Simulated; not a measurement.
# W6CO13: the cost of one run

Computed with an electronic-structure code (DFT PBE, scalar-relativistic, plane waves, PAW, unless a step's input says otherwise).

## Step 1: Starting point

Symmetry: P1, No. 1, triclinic system. The conventional cell has a = 4.837 Å, b = 6.425 Å, c = 27.375 Å, α = 90.00°, β = 90.00°, γ = 90.00°. O (site symmetry 1) has 2 W at 2.10 to 2.13 Å in its first shell of neighbours. Around W (site symmetry 1) lie 5 O at 2.04 to 2.13 Å. O (site symmetry 1) has 3 W at 2.04 to 2.13 Å in its first shell of neighbours. Only part of the 20 independent sites is listed.

As a file:

```
CELL_PARAMETERS angstrom
6.42511 0.00000 0.00000
0.00000 4.83701 0.00000
0.00000 0.00000 27.37514
ATOMIC_POSITIONS crystal
O 0.24751 0.69774 0.32877
O 0.74751 0.69774 0.32877
W 0.49460 0.50000 0.36458
W 0.99460 0.50000 0.36458
O 0.24170 0.30226 0.40039
O 0.74170 0.30226 0.40039
O 0.49481 0.80226 0.41652
O 0.99481 0.80226 0.41652
W 0.24190 0.00000 0.45233
W 0.74190 0.00000 0.45233
O 0.48900 0.19774 0.48814
O 0.98900 0.19774 0.48814
O 0.24211 0.69774 0.50427
O 0.74211 0.69774 0.50427
W 0.48920 0.50000 0.54008
W 0.98920 0.50000 0.54008
O 0.23630 0.30226 0.57589
O 0.73630 0.30226 0.57589
C 0.98920 0.50000 0.62923
O 0.98920 0.50000 0.67123
```

Slab cut from the bulk at the bulk's listed lattice constants, lower half held.

## Step 2: Relaxing the atoms

Contents of input.yaml:

```yaml
crystal:
  lattice:
    - [6.42511486, 0.0, 0.0]
    - [0.0, 4.837014, 0.0]
    - [0.0, 0.0, 27.3751363951]
  atoms:
    - { symbol: O, position: [0.247509535, 0.697736, 0.3287654852] }
    - { symbol: O, position: [0.747509535, 0.697736, 0.3287654852] }
    - { symbol: W, position: [0.49460241, 0.5, 0.3645769968], spin: 1.0 }
    - { symbol: W, position: [0.99460241, 0.5, 0.3645769968], spin: 1.0 }
    - { symbol: O, position: [0.241695285, 0.302264, 0.4003884992] }
    - { symbol: O, position: [0.741695285, 0.302264, 0.4003884992] }
    - { symbol: O, position: [0.49481074, 0.802264, 0.4165174931] }
    - { symbol: O, position: [0.99481074, 0.802264, 0.4165174931] }
    - { symbol: W, position: [0.241903615, 0.0, 0.4523290046], spin: 1.0 }
    - { symbol: W, position: [0.741903615, 0.0, 0.4523290046], spin: 1.0 }
    - { symbol: O, position: [0.48899649, 0.197736, 0.4881405162] }
    - { symbol: O, position: [0.98899649, 0.197736, 0.4881405162] }
    - { symbol: O, position: [0.24211195, 0.697736, 0.50426951] }
    - { symbol: O, position: [0.74211195, 0.697736, 0.50426951] }
    - { symbol: W, position: [0.48920482, 0.5, 0.5400810125], spin: 1.0 }
    - { symbol: W, position: [0.98920482, 0.5, 0.5400810125], spin: 1.0 }
    - { symbol: O, position: [0.236297695, 0.302264, 0.5758925241] }
    - { symbol: O, position: [0.736297695, 0.302264, 0.5758925241] }
    - { symbol: C, position: [0.98920482, 0.5, 0.6292255917] }
    - { symbol: O, position: [0.98920482, 0.5, 0.6712345148] }
basis:
  ecutwfc: 420.0
  fft_grid_basis: typed
kpoints:
  mp_grid: { grid: [4, 5, 1] }
hamiltonian:
  xc: pbe
  pseudopotentials: { kind: paw }
scf:
  occupations: { method: gaussian, width: 0.05 }
output:
  forces: true
  eigenvalues: true
  populations: true
efield:
  axis: 3
  dipole_correction: true
  ramp_width: 0.04
magnetization:
  spin_polarized: true
relax:
  adjacent_minimum: "off"
  f_tol: 0.04
  max_steps: 40
  constraints: [{ sites: [0, 1, 2, 3, 4, 5, 6, 7] }]
```

Run with:

```sh
$ dft run input.yaml --threads 4 --pin off --max-ram 8847MiB --backend cpu --events-out ev --progress --plain --runs-dir out
```

What time and memory should one allow on 4 threads of Intel Xeon Platinum 8259CL at 2.50GHz (Skylake/Cascade Lake), shared host?

About 29 min, with a peak of 3 GiB.
